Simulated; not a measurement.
**F₃H₃SiSn: trial inputs and their diagnosis**

3 inputs were typed for F₃H₃SiSn. Each is run as it stands; the log then has to tell whether the result can be used.

Computed with an electronic-structure code, Gaussian basis. Level: the settings change from run to run.

### 1 The relaxed structure

An earlier PBE0-D4 in a triple-zeta def2 set relaxation fixed the geometry. Sn takes a core potential in def2 sets; no spin-orbit term is included.

SMILES `[F][Sn]([F])([F])[SiH3]`, 8 atoms, charge 0, spin multiplicity 1.

Atoms are counted from 1 here; the program's logs count them from 0.

Bond lengths: F1–Sn2 1.903 Å, Sn2–F3 1.903 Å, Sn2–F4 1.903 Å, Sn2–Si5 2.561 Å, Si5–H6 1.480 Å, Si5–H7 1.480 Å, Si5–H8 1.479 Å. Angles: F1–Sn2–F3 103.4°, F1–Sn2–F4 103.4°, F1–Sn2–Si5 115.2°, F3–Sn2–F4 103.4°, F3–Sn2–Si5 114.9°, F4–Sn2–Si5 115.0°, Sn2–Si5–H6 106.5°, Sn2–Si5–H7 106.3°, Sn2–Si5–H8 106.6°, H6–Si5–H7 112.3°, H6–Si5–H8 112.3°, H7–Si5–H8 112.3°.

### 2 Try 1

Input file in.yaml:

```yaml
crystal:
  periodic: [false, false, false]
  atoms:
    - {symbol: F, position_ang: [0.165321, -2.193803, 1.388339]}
    - {symbol: Sn, position_ang: [2.267690, 0.223808, 1.569180]}
    - {symbol: F, position_ang: [2.267690, -0.076192, 1.269180]}
    - {symbol: F, position_ang: [1.622539, -1.679641, -1.166775]}
    - {symbol: Si, position_ang: [-0.973159, 0.954125, -0.376964]}
    - {symbol: H, position_ang: [-1.479056, 1.542121, 0.882911]}
    - {symbol: H, position_ang: [-0.282167, 1.951025, -1.224188]}
    - {symbol: H, position_ang: [-2.023615, 0.220095, -1.116306]}
basis:
  gaussian: {orbitals: def2-TZVPP, fitting: {mean_field: def2-universal-jkfit}}
hamiltonian: {xc: {name: wB97X}}
```

Command:

```console
$ dft run in.yaml --threads 4 --pin off --events-out ev --progress --plain --max-ram 10444MiB
```

The program printed:

```text
Functional definition: wB97X
  name "wB97X"
  cite "Chai & Head-Gordon, J. Chem. Phys. 128, 084106 (2008) doi:10.1063/1.2834918"
  cite "Becke, J. Chem. Phys. 107, 8554 (1997) doi:10.1063/1.475007"
  parameter omega = 0.3/bohr
  parameter cx = 0.157706
  parameter cx1 = 0.726479
  parameter cx2 = 1.04760
  parameter cx3 = -5.70635
  parameter cx4 = 13.2794
  parameter css1 = -4.33879
  parameter css2 = 18.2308
  parameter css3 = -31.7430
  parameter css4 = 17.2901
  parameter cos1 = 2.37031
  parameter cos2 = -11.3995
  parameter cos3 = 6.58405
  parameter cos4 = -3.78132
  # The coefficients of nought are those of the uniform gas.
  exchange = spin_sum(e_x_unif_sr(omega)*poly(b97_u_x, 1 - cx, cx1, cx2, cx3, cx4)) + cx*exact_x_sr(omega)
      + exact_x_lr(omega)
  correlation = spin_sum(e_c_pw_same_spin*poly(b97_u_same, 1, css1, css2, css3, css4))
      + integral(e_c_pw_opposite_spin*poly(b97_u_opposite, 1, cos1, cos2, cos3, cos4))
631 factors; integrals over basis functions are off by at most 1.6e0 eV
631 factors; integrals over basis functions are off by at most 5.0e-6 eV
mean field evaluation 1: about -20376.1411 eV, gradient 1.7e2 eV
mean field evaluation 2: about -19173.0678 eV, gradient 5.3e2 eV
mean field evaluation 4: about -20259.5306 eV, gradient 2.4e2 eV
mean field evaluation 8: about -20423.6395 eV, gradient 4.0e0 eV
mean field evaluation 16: about -20424.4979 eV, gradient 9.8e0 eV
mean field evaluation 32: about -20424.7949 eV, gradient 1.7e-5 eV
mean field -20424.79492353 eV, -750.5973690164 hartree, gradient 8.8e-6 eV, S^2 0.000000; 6 other end points of the search recorded, 0 dependent functions left out
reference -20424.79488045 eV, -750.5973674333 hartree; 33, 33 occupied and 194, 194 virtual orbitals, 631 factors
Total energy: -20424.79488045 eV, -750.5973674333 hartree
```

It took 21 s on 4 threads of Intel Xeon Platinum 8375C at 2.90GHz, shared host; peak memory 0.67 GiB.

What is wrong: The run converged, but a converged run isn't a right one. One atom was put on top of another. The shortest distance is 0.42 Å (Sn2–F3), against 1.48 Å in the relaxed molecule. Its energy is no property of the relaxed molecule. Fix: restore the atom's position.

### 3 Try 2

Input file in.yaml:

```yaml
crystal:
  periodic: [false, false, false]
  atoms:
    - {symbol: F, position_ang: [0.149587, -1.144420, 1.139290]}
    - {symbol: Sn, position_ang: [0.477536, -0.461996, 0.173403]}
    - {symbol: F, position_ang: [1.417473, -0.150438, 0.654823]}
    - {symbol: F, position_ang: [1.148136, -1.186838, -0.796843]}
    - {symbol: Si, position_ang: [-0.721215, 0.659347, -0.193577]}
    - {symbol: H, position_ang: [-0.988884, 1.041251, 0.658652]}
    - {symbol: H, position_ang: [-0.283706, 1.040267, -0.932926]}
    - {symbol: H, position_ang: [-1.321330, 0.153430, -0.627782]}
basis:
  gaussian: {orbitals: def2-SVP}
total_charge: 1
magnetization: {spin_polarized: true, initial_magnetization: 1}
hamiltonian: {xc: {name: r2SCAN0}, dispersion: d4}
output: {forces: true}
```

Same command.

The program printed, cut to the lines that bear on the results:

```text
Functional definition: r2SCAN0
  name "r2SCAN0"
  cite "Bursch, Neugebauer, Ehlert & Grimme, J. Chem. Phys. 156, 134105 (2022) doi:10.1063/5.0086040"
  cite "Furness, Kaplan, Ning, Perdew & Sun, J. Phys. Chem. Lett. 11, 8208 (2020) doi:10.1021/acs.jpclett.0c02405"
  cite "Furness, Kaplan, Ning, Perdew & Sun, J. Phys. Chem. Lett. 11, 9248 (2020) doi:10.1021/acs.jpclett.0c03077"
  parent r2scan
[...]
1056 factors; integrals over basis functions are off by at most 3.3e-4 eV
[...]
mean field -21764.24828647 eV, -799.8213721905 hartree, gradient 1.4e-5 eV, S^2 0.757853; 2 other end points of the search recorded, 0 dependent functions left out
[...]
reference -21764.24829764 eV, -799.8213726008 hartree; 33, 32 occupied and 68, 69 virtual orbitals, 1056 factors
Total energy: -21764.29398089 eV, -799.8230514296 hartree
Atom 0 at     0.149587    -1.144420     1.139290 Å, force   -38.977229   -83.969746   112.854695 eV/Å
Atom 1 at     0.477536    -0.461996     0.173403 Å, force  -166.557273    19.592075  -158.445293 eV/Å
Atom 2 at     1.417473    -0.150438     0.654823 Å, force   205.363024    70.230543   104.529402 eV/Å
Atom 3 at     1.148136    -1.186838    -0.796843 Å, force    31.969208   -37.769087   -47.722620 eV/Å
Atom 4 at    -0.721215     0.659347    -0.193577 Å, force    -7.593727    27.379034    12.265609 eV/Å
Atom 5 at    -0.988884     1.041251     0.658652 Å, force    -9.455077    14.040810    28.740238 eV/Å
Atom 6 at    -0.283706     1.040267    -0.932926 Å, force    16.982824    18.076860   -30.161297 eV/Å
Atom 7 at    -1.321330     0.153430    -0.627782 Å, force   -31.731750   -27.580489   -22.060734 eV/Å
Dipole moment:    -0.268840     0.473465     0.084150 e Å
```

Run time: 6.5 s. Hardware: 4 threads of Intel Xeon Platinum 8375C at 2.90GHz, shared host; peak memory 0.43 GiB.

Diagnosis: It ended without an error, which proves nothing about the input. The geometry is squeezed well below its size. The shortest distance is 0.90 Å (Si5–H8), against 1.48 Å in the relaxed molecule. It also asks for charge 1 and multiplicity 2, another species or state than the molecule above. Its coordinates are also moved off the relaxed structure (shortest distance 0.90 Å, against 1.48 Å), and have to be restored too. Its energy is no property of the relaxed molecule. Fix: use the relaxed coordinates, and set charge and spin to those of the species named.

### 4 Try 3

Input file in.yaml:

```yaml
crystal:
  periodic: [false, false, false]
  atoms:
    - {symbol: F, position_ang: [0.198862, -2.215053, 1.433448]}
    - {symbol: Sn, position_ang: [0.775624, -0.812365, 0.148792]}
    - {symbol: F, position_ang: [2.180313, -0.136238, 1.273331]}
    - {symbol: F, position_ang: [1.501164, -1.639847, -1.162337]}
    - {symbol: Si, position_ang: [-1.006135, 0.914288, -0.325573]}
    - {symbol: H, position_ang: [-1.584032, 1.549081, 0.707593]}
    - {symbol: H, position_ang: [-0.164191, 1.955365, -1.152452]}
    - {symbol: H, position_ang: [-2.145098, 0.170553, -1.156929]}
basis:
  gaussian: {orbitals: def2-TZVPP, final_grid: {core_spheres: 1, valence_spheres: 1, degree: 1}}
hamiltonian: {xc: {name: r2SCAN}}
```

Launched as before.

The program printed, cut to the lines that bear on the results:

```text
Functional definition: r2SCAN
  name "r2SCAN"
  cite "Furness, Kaplan, Ning, Perdew & Sun, J. Phys. Chem. Lett. 11, 8208 (2020) doi:10.1021/acs.jpclett.0c02405"
  cite "Furness, Kaplan, Ning, Perdew & Sun, J. Phys. Chem. Lett. 11, 9248 (2020) doi:10.1021/acs.jpclett.0c03077"
  parent r2scan
[...]
1321 factors; their error is unknown
[...]
a density is far from that of the atoms, so the factors are made again for it
2218 factors; integrals over basis functions are off by at most 1.5e-4 eV
[...]
mean field -22517.38225418 eV, -827.4985350114 hartree, gradient 2.6e-5 eV, S^2 0.000000; 0 other end points of the search recorded, 0 dependent functions left out
reference -22517.38227940 eV, -827.4985359382 hartree; 33, 33 occupied and 194, 194 virtual orbitals, 2218 factors
Total energy: -22517.38227940 eV, -827.4985359382 hartree
```

Run time: 26 s. Hardware: 4 threads of Intel Xeon Platinum 8375C at 2.90GHz, shared host; peak memory 0.64 GiB.

Diagnosis: It ended without an error, which proves nothing about the input. The integration grid is far too coarse. Its coordinates are also moved off the relaxed structure (shortest distance 1.34 Å, against 1.48 Å), and have to be restored too. Its energy carries the error of the grid. Cure: drop final_grid and take the default grid.

### 5 How the tries ended

| try | level | ended | cause | time |
| --- | --- | --- | --- | --- |
| 1 | wB97X/def2-TZVPP | converged | one atom was put on top of another | 21 s |
| 2 | r2SCAN0/def2-SVP | converged | the geometry is squeezed well below its size | 6.5 s |
| 3 | r2SCAN/def2-TZVPP | converged | the integration grid is far too coarse | 26 s |

In words: 3 converged. The dangerous case is the input that converges on a wrong geometry, charge, spin, basis or grid: often only a look at the input shows it.
